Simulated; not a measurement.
# LaRh3B2 (LaB2Rh3-type): from the first guess to the electronic structure, part 3 of 3

Task: find the zero-pressure cell of LaRh3B2 (LaB2Rh3-type) and describe its electrons.

DFT r²SCAN, scalar-relativistic, plane waves, PAW (the target; the first runs use scalar-relativistic PBE). Earlier steps stand in the parts before.

## (7) A single point with the electronic structure

Contents of input.yaml:

```yaml
crystal:
  lattice:
    - [5.4764097424, 0.0, 0.0]
    - [-2.7382048712, 4.7427099584, 0.0]
    - [0.0, 0.0, 3.1514241733]
  atoms:
    - { symbol: La, position: [0.0, 0.0, 0.0] }
    - { symbol: B, position: [0.3333333333, 0.6666666667, 0.0] }
    - { symbol: B, position: [0.6666666667, 0.3333333333, 0.0] }
    - { symbol: Rh, position: [0.5, 0.0, 0.5] }
    - { symbol: Rh, position: [0.5, 0.5, 0.5] }
    - { symbol: Rh, position: [0.0, 0.5, 0.5] }
basis:
  ecutwfc: 500
  ecutrho_ratio: 4
kpoints:
  mp_grid: { grid: [6, 6, 10] }
  band_path:
    path:
      - [[0.0, 0.0, 0.0], [0.5, 0.0, 0.0], [0.33333333, 0.33333333, 0.0], [0.0, 0.0, 0.0], [0.0, 0.0, 0.5], [0.5, 0.0, 0.5], [0.33333333, 0.33333333, 0.5], [0.0, 0.0, 0.5]]
      - [[0.5, 0.0, 0.5], [0.5, 0.0, 0.0]]
      - [[0.33333333, 0.33333333, 0.5], [0.33333333, 0.33333333, 0.0]]
    npoints: 14
hamiltonian:
  xc: r2scan
scf:
  occupations: { method: gaussian, width: 0.05 }
  n_extra_bands: 25
output:
  forces: true
  stress: true
  eigenvalues: true
  populations: true
  hubbard: { sites: [{ species: La, l: f }] }
  dos: { projected: true, de: 0.02, nscf_kmesh: { grid: [9, 9, 15] } }
  bader: true
  write_density: true
  write_potential: true
  elf: true
  volumetric_format: npy
```

On the command line:

```sh
dft run input.yaml --threads 4 --pin off --max-ram 7168MiB --backend cpu --events-out ev --progress --plain --runs-dir out
```

The log of the run:

```text
Warning: RAYON_NUM_THREADS=4 ignored (pool sized by the plan → 4); use --threads N
La: projections on atomic orbitals take those of the free atom [Kr 4d10] 4f0 5s2 5p6 5d1 6s2, of charge +0.00 (hamiltonian.pseudopotentials.projection_atoms); the dataset's partial waves leave at most 1.9e-5 of an orbital's norm unspanned inside its sphere
scf.n_extra_bands = 25 over 34 filled bands (N_el = 68.0): the run solves 59 bands
Engine: dft, aarch64-unknown-linux-gnu
Pseudopotentials: kind: paw
Pseudopotential: La, paw, valence charge 11, recommended cutoff 500 eV (meta_gga), La.paw
Pseudopotential: B, paw, valence charge 3, recommended cutoff 500 eV (meta_gga), B.paw
Pseudopotential: Rh, paw, valence charge 17, recommended cutoff 500 eV (meta_gga), Rh.paw
Functional definition: r2SCAN
  parameter k0 = 0.174
  parameter k1 = 0.065
  parameter a1 = 4.9479
  exchange = r2scan_x(k0 = k0, k1 = k1, a1 = a1)
  correlation = r2scan_c
Crystal: 6 atoms, lattice volume = 81.852 Å³
Basis set: ecut = 500 eV, 2051 PW (Γ), exchange–correlation on 160×160×96 points (64 copies of the dense FFT grid, shifted against one another)
Bands: 59, of which v1, the nominal top of the filled ones, is band 34 counted from 1 (33 counted from 0)
Symmetry: 24 space group operations
Space group: P6/mmm (ITA 191), of the structure as read, at distance tolerance 4.3e-5 Å
k-points: 42 of 360
Non-local potential: La, projectors of the file, l = 0: 3, l = 1: 2, l = 2: 2, l = 3: 3
Non-local potential: B, projectors of the file, l = 0: 2, l = 1: 2, l = 2: 1
Non-local potential: Rh, projectors of the file, l = 0: 3, l = 1: 2, l = 2: 2, l = 3: 1
PAW form: soft (Blöchl's): semilocal exchange-correlation on the pseudo side does not see the compensation charge
PAW frozen core: La, regenerated for the run's functional (the file was generated under x = pbe(κ = 0.804, μ = 0.2195149727645171), c = pbe(β = 0.06672455060314922))
PAW frozen core: B, regenerated for the run's functional (the file was generated under x = pbe(κ = 0.804, μ = 0.2195149727645171), c = pbe(β = 0.06672455060314922))
PAW frozen core: Rh, regenerated for the run's functional (the file was generated under x = pbe(κ = 0.804, μ = 0.2195149727645171), c = pbe(β = 0.06672455060314922))
PAW one-centre angular grid: La, 974 points (default); XC on 160 Gauss nodes
PAW one-centre angular grid: B, 302 points (default); XC on 160 Gauss nodes
PAW one-centre angular grid: Rh, 590 points (default); XC on 160 Gauss nodes
Initial density: superposition of atomic densities (neutral atoms: chi_scale 0, normalization atom), corrected by the library's trained network
Initial wavefunctions: pseudopotential atomic-orbital guess
Functional: x = r2scan, c = r2scan; τ floored in thin density (d = 2e-4 eV/Å³)
SCF iter   1: F=—  HF=-25827.880231 eV  |F-HF|=—  |Δ(HF+E_count)|=         —  Δρ=1.49e-2  dr2=3.69e-1  dr2_τ=1.71e-1  ethr=1.77e-3  ⟨swp⟩=5.1  Hψ=9026  notcnv=0  defer=385
preconditioner: auto → Resta (q_TF=auto, 2.645 Å⁻¹)  ε∞=5.8  [insulator: Δε(μ)=0.086 eV  Ē_g=12.204 eV  σ=0.050 eV  W_gap=0.74  n_scr=26 (ndim 8)  ℏωp=26.6 eV  f_vac=0.000  D(μ)=0.97/eV (n_scr^D=6)  ε∞_Penn≈5.8]
SCF iter   2: F=—  HF=-25827.962831 eV  |F-HF|=—  |Δ(HF+E_count)|=   8.26e-2  Δρ=7.87e-3  dr2=3.56e-2  dr2_τ=1.30e-2  ethr=5.43e-4  ⟨swp⟩=2.1  Hψ=3144  notcnv=0  defer=800
SCF iter   3: F=—  HF=-25827.961661 eV  |F-HF|=—  |Δ(HF+E_count)|=   1.17e-3  Δρ=3.24e-3  dr2=1.16e-2  dr2_τ=2.36e-4  ethr=5.24e-5  ⟨swp⟩=2.0  Hψ=2608  notcnv=0  defer=800
SCF iter   4: F=—  HF=-25827.960759 eV  |F-HF|=—  |Δ(HF+E_count)|=   9.02e-4  Δρ=1.06e-3  dr2=5.83e-4  dr2_τ=7.08e-5  ethr=1.70e-5  ⟨swp⟩=2.0  Hψ=2363  notcnv=0  defer=800
SCF iter   5: F=—  HF=-25827.960891 eV  |F-HF|=—  |Δ(HF+E_count)|=   1.32e-4  Δρ=2.92e-4  dr2=1.63e-4  dr2_τ=3.95e-6  ethr=8.57e-7  ⟨swp⟩=2.7  Hψ=3127  notcnv=0  defer=800
SCF iter   6: F=—  HF=-25827.960894 eV  |F-HF|=—  |Δ(HF+E_count)|=   3.42e-6  Δρ=9.58e-5  dr2=1.20e-5  dr2_τ=3.95e-7  ethr=2.39e-7  ⟨swp⟩=2.0  Hψ=2438  notcnv=0  defer=800
SCF iter   7: F=—  HF=-25827.960901 eV  |F-HF|=—  |Δ(HF+E_count)|=   6.91e-6  Δρ=1.29e-5  dr2=1.25e-7  dr2_τ=1.02e-8  ethr=1.77e-8  ⟨swp⟩=2.6  Hψ=3148  notcnv=0  defer=800
SCF iter   8: F=-25827.960901 eV  HF=-25827.960901 eV  |F-HF|=1.29e-8  |Δ(HF+E_count)|=   6.76e-8  Δρ=3.98e-6  dr2=2.24e-8  dr2_τ=5.88e-10  ethr=1.47e-10  ⟨swp⟩=13.0  Hψ=17483  notcnv=0
SCF 1 converged in 8 iterations: F = -25827.960901 eV  dr2 = 2.24e-8
NSCF: frozen V_eff on 129 k-points
NSCF: frozen V_eff on 96 k-points
SCF converged after 8 iterations
Free energy (F): -25827.960901 eV
Harris-Foulkes:  -25827.960901 eV  (|F-HF|=1.29e-8)
Internal energy: -25827.958590 eV  (E = F + TS)
E sigma→0 (E₀):  -25827.959745 eV
Entropy (-TS):   -0.002311 eV (-0.385 meV/atom)
Fermi energy:    18.137600 eV
--- Per-component energies (eV) ---
  E_band       = -418.961915
  E_kinetic    = 2010.485621
  E_local      = -6458.280657  (includes V_loc(G=0)·N_el)
  E_nonlocal   = 1182.368549
  E_hartree    = 2427.069346
  E_xc         = -847.992609
  E_vxc        = -1190.287276  (∫ρ·V_xc dr)
  E_paw        = -16411.368400  (= ΣΔE_a)
  E_vpaw       = -894.161101  (= ΣTr[D̂ρ^β])
  E_aug_tail   = 0.002015  (compensation charges beyond the density's cutoff)
  E_vtau       = 76.761422  (kinetic-family band-sum trace: ∫τ·v_τ [+ j·A + Jᵃ·Aᵃ] dr)
  E_ewald      = -7729.164204
  E_core_change = -1.078250  (= ΣΔE_core)
  E_smearing   = -0.002311  (= −TS)
  E_closure    = -0.000000  (closes the sum)
  Σ components = -25827.960901   (vs F -25827.960901, Δ=0.00e0)
--- Forces (eV/Å), atoms counted from 1 ---
  atom   1  La     0.00000000     0.00000000     0.00000000
  atom   2  B      0.00000000     0.00000000     0.00000000
  atom   3  B      0.00000000    -0.00000000     0.00000000
  atom   4  Rh     0.00000000    -0.00000000     0.00000000
  atom   5  Rh     0.00000000     0.00000000     0.00000000
  atom   6  Rh    -0.00000000    -0.00000000     0.00000000
  max |Σ_I F_I| component: 1.85e-17 eV/Å
--- Stress (GPa, compression-positive) ---
       -0.023587       0.000000      -0.000000
       -0.000000      -0.023587      -0.000000
       -0.000000      -0.000000       0.025856
  P = ⅓ Tr σ = -0.0071 GPa (-0.071 kbar)
--- Band table (eV; the first three rows and the last of 42) ---
  k-point 0: bands = ["-62.7695", "-62.7182", "-62.7182", "-30.3130", "-29.9531", "-29.9531", "-29.8574", "-29.7979", "-29.7979", "-29.6641", "-29.6641", "-29.5537", "-15.3886", "1.2706", "1.2706", "2.5091", "7.2899", "11.6624", "11.7093", "11.7093", "12.3296", "12.8227", "13.6586", "13.9892", "13.9892", "15.2371", "15.2371", "16.3036", "16.3036", "16.9259", "16.9259", "17.0895", "18.2200", "18.2200", "18.7241", "18.9985", "19.4691", "20.4101", "20.4101", "20.4907", "20.4907", "21.2171", "21.3772", "21.3772", "21.4461", "21.6523", "25.0437", "25.0437", "25.6025", "25.6025", "25.6493", "25.6493", "26.9328", "27.8660", "28.8484", "31.7792", "32.6668", "32.6668", "32.6979"]
  k-point 1: bands = ["-62.7690", "-62.7177", "-62.7177", "-30.3119", "-29.9522", "-29.9522", "-29.8662", "-29.8060", "-29.8060", "-29.6634", "-29.6634", "-29.5531", "-15.3488", "1.3033", "1.3033", "2.1727", "7.4574", "10.9497", "11.8928", "11.8928", "12.7819", "13.1300", "13.8775", "14.0670", "14.0670", "14.9222", "14.9222", "16.3316", "16.3316", "16.7211", "16.7211", "16.9895", "18.6209", "18.6209", "18.7274", "19.1885", "19.4073", "20.3069", "20.3069", "20.4799", "20.4799", "21.2654", "21.3658", "21.3658", "21.4490", "21.7636", "23.8846", "23.8846", "25.5157", "25.5157", "26.7577", "27.0156", "27.1402", "27.1402", "30.1247", "30.7397", "30.7397", "32.0633", "32.2379"]
  k-point 2: bands = ["-62.7676", "-62.7164", "-62.7164", "-30.3092", "-29.9497", "-29.9497", "-29.8894", "-29.8272", "-29.8272", "-29.6616", "-29.6616", "-29.5516", "-15.2424", "1.3758", "1.3903", "1.3903", "7.9400", "10.1338", "12.4003", "12.4003", "12.6159", "14.1912", "14.2937", "14.2937", "14.3044", "14.3044", "14.3223", "16.4062", "16.4062", "16.4294", "16.4294", "16.7445", "18.6522", "18.7361", "18.7481", "18.7481", "19.9671", "19.9671", "20.2325", "20.7780", "20.7780", "21.3368", "21.3368", "21.3774", "21.4536", "22.3032", "23.2496", "23.2496", "25.2759", "25.2759", "25.4801", "27.0948", "28.8571", "28.8571", "29.0331", "29.0331", "31.5531", "31.7971", "32.8825"]
  k-point 41: bands = ["-62.7386", "-62.7386", "-62.7130", "-30.1008", "-30.1008", "-29.9160", "-29.9160", "-29.8826", "-29.8808", "-29.7213", "-29.6269", "-29.6269", "-14.9485", "-0.2895", "1.6542", "1.6542", "9.8229", "9.8229", "12.3166", "12.3166", "13.1333", "13.9263", "13.9263", "14.1070", "14.3240", "14.3240", "14.4796", "16.3485", "16.3485", "16.5857", "16.6493", "16.6493", "17.5342", "17.6724", "17.6724", "18.2228", "20.1801", "20.7471", "20.7471", "21.2581", "21.6222", "21.6266", "21.6266", "21.9379", "22.3256", "22.3256", "22.9725", "22.9725", "24.7990", "24.9781", "24.9781", "26.0448", "29.6447", "29.6447", "30.2561", "30.6529", "30.6529", "32.1530", "32.4845"]
--- Löwdin populations: 6 sites ---
  site symbol       q [e]
     0     La     10.7930
     1      B      3.5906
     2      B      3.5906
     3     Rh     16.6048
     4     Rh     16.6048
     5     Rh     16.6048
  spilling = 0.003110 (of n_electrons = 68.000000)
--- Bader charges: 6 sites ---
  site symbol  charge [e]  shift [e]
     0     La      1.5027     0.0000
     1      B     -0.1400     0.0052
     2      B     -0.1400     0.0052
     3     Rh     -0.4076     0.0035
     4     Rh     -0.4075     0.0035
     5     Rh     -0.4076     0.0035
  estimated error of the sums over rays = 5.0e-4 e
--- Occupation matrices: 1 shell (Löwdin-built; ε = 2.00e-2, provisional) ---
  La0 f_4F: site group D6h (6/mmm)
  La0 f_4F -      Tr n = 0.1427  λ = 0.013 0.017 0.017 0.017 0.026 0.026 0.026  [7× z3 0.14 E1u(0.29)]
  Tr n, λ and their labels are of the run-group-symmetrised matrices; stabiliser: 48 of 48 elements of G0×{1,Θ} (closed), max defect 1.2e-16 at τ = 4.2e-3
```

Wall time 36 s (4 threads of Arm Neoverse V1, shared host); peak memory 0.86 GiB.

This gives: volume 13.642 Å³/atom, pressure -0.01 GPa, metallic.

From the band file, the three levels under and over the Fermi level at the path's corners (eV, zero at the Fermi level):

```csv
point,filled,empty
Γ,-1.21 -1.21 -1.05,0.08 0.08 0.59
M,-1.94 -1.48 -1.15,0.27 1.62 2.03
K,-1.82 -1.68 -1.05,0.29 1.76 1.76
A,-0.45 -0.23 -0.23,0.62 2.92 3.14
L,-0.24 -0.14 -0.09,1.56 2.24 2.88
H,-0.60 -0.47 -0.47,0.09 2.04 2.61
```

Bands that cross the Fermi level on the path (counted from 0), with the number of crossings: 32: 3, 33: 7, 34: 3, 35: 4, 36: 3.

Counts of states by energy window, in eV from the Fermi level:

```csv
from,to,total,Rh 4d,La 4f,B 2p,La 5d
-7,-6,0.71,0.34,0.00,0.22,0.03
-6,-5,3.43,1.98,0.01,1.01,0.13
-5,-4,6.46,4.58,0.03,1.16,0.31
-4,-3,5.97,4.32,0.03,0.80,0.39
-3,-2,6.16,4.92,0.06,0.43,0.43
-2,-1,6.67,5.68,0.09,0.37,0.27
-1,0,2.29,1.28,0.04,0.43,0.30
0,1,2.33,1.00,0.09,0.46,0.57
1,2,3.74,1.39,0.36,0.74,0.93
2,3,5.70,0.87,3.19,0.67,0.68
3,4,11.12,0.47,9.28,0.48,0.53
4,5,2.29,0.31,0.41,0.49,0.84
5,6,3.88,0.54,0.21,0.89,1.55
```

Below -7 eV the file holds 3.8 more states, down to its end at -10 eV.

The projection uses the shells of the potentials' files: it has no valence p orbitals on Rh, so such weight is missing from the shares.

Density in a lattice plane of the grid's cell (edges 5.48 and 5.48 Å, at 0.000 of the third edge), which holds La and B.

Values in e/Å³, 12 rows by 12 columns:
```
1.59 1.33 0.38 0.14 0.20 0.28 0.28 0.19 0.14 0.34 1.33 1.61
1.03 0.38 0.15 0.20 0.37 0.48 0.37 0.20 0.14 0.34 1.01 1.33
0.20 0.14 0.20 0.41 0.59 0.59 0.41 0.20 0.14 0.20 0.34 0.34
0.14 0.20 0.37 0.59 0.29 0.57 0.37 0.20 0.14 0.14 0.14 0.14
0.21 0.28 0.48 0.59 0.57 0.48 0.28 0.21 0.20 0.20 0.20 0.19
0.25 0.28 0.37 0.41 0.37 0.28 0.25 0.28 0.37 0.41 0.37 0.28
0.21 0.19 0.20 0.20 0.20 0.21 0.28 0.48 0.57 0.59 0.48 0.28
0.14 0.14 0.14 0.14 0.14 0.20 0.37 0.57 0.29 0.59 0.37 0.20
0.20 0.34 0.34 0.20 0.14 0.20 0.41 0.59 0.59 0.41 0.20 0.14
1.03 1.33 1.01 0.34 0.14 0.20 0.37 0.48 0.37 0.20 0.15 0.38
1.59 1.61 1.33 0.34 0.14 0.19 0.28 0.28 0.20 0.14 0.38 1.33
1.36 1.59 1.03 0.20 0.14 0.21 0.25 0.21 0.14 0.20 1.03 1.59
```
Columns run along the first of these edges and rows up along the second, over one cell in 12 and 12 even steps from the bottom left corner. Atoms in the plane (fractional): La at (0.00, 0.00), B at (0.33, 0.67), B at (0.67, 0.33).

ELF in the same plane.

Ten even steps from '0' (0.01) to '9' (0.83):
```
158972012334433210389841
799720124555553211489976
996201356777764201489999
641013677777764201368998
101246753235764210124442
112467510026764210001100
224576200147753221111111
234676212477543333333333
335677556775433455665543
335677777653335677777653
334556655433457765577653
233333333334577421267643
211111112235774100267542
100110001246762001576421
124442101246753235764210
689986310246777777631014
999998410246777765310269
767998411235555542102799
114898301233443321027985
005996101233333210169950
```
Columns run along the first of these edges and rows up along the second, over one cell in 24 and 20 even steps from the bottom left corner. Atoms in the plane (fractional): La at (0.00, 0.00), B at (0.33, 0.67), B at (0.67, 0.33).

Both are smooth fields of the valence electrons: close to the nuclei they are not physical.

Outside the cores ELF peaks at 0.67 beside B, off the lines to its neighbours, 0.8 Å from B.

## (8) What came out

The summary covers parts 1 to 3. Changes of volume or cell count from the first structure of part 1.

| quantity | value |
| --- | --- |
| space group | P6/mmm (No. 191) |
| conventional cell | a = 5.476 Å, b = 5.476 Å, c = 3.151 Å, α = 90.00°, β = 90.00°, γ = 120.00° |
| volume | 13.642 Å³/atom |
| pressure | -0.01 GPa |
| gap | none (metal) |
| states at the Fermi level | about 2.4 (mean within 0.5 eV; 3.1 at the level itself) per eV per cell |
| Bader charges | La +1.50; B -0.14; Rh -0.41 e |
| highest ELF outside the cores | 0.67, about 0.8 Å from B |

What this shows: From the first run shown, the volume went from 13.77 to 13.64 Å³/atom (-0.9 %) in 4 runs, where the pressure is zero within 0.01 GPa. r²SCAN puts the volume about 1 % below the PBE estimate, which also had a coarser mesh. It comes out metallic; the largest share of the states at the Fermi level is Rh 4d (51 % of the projected weight, then B 2p with 25 %). La gives up the most charge, +1.50 e by Bader's partition.
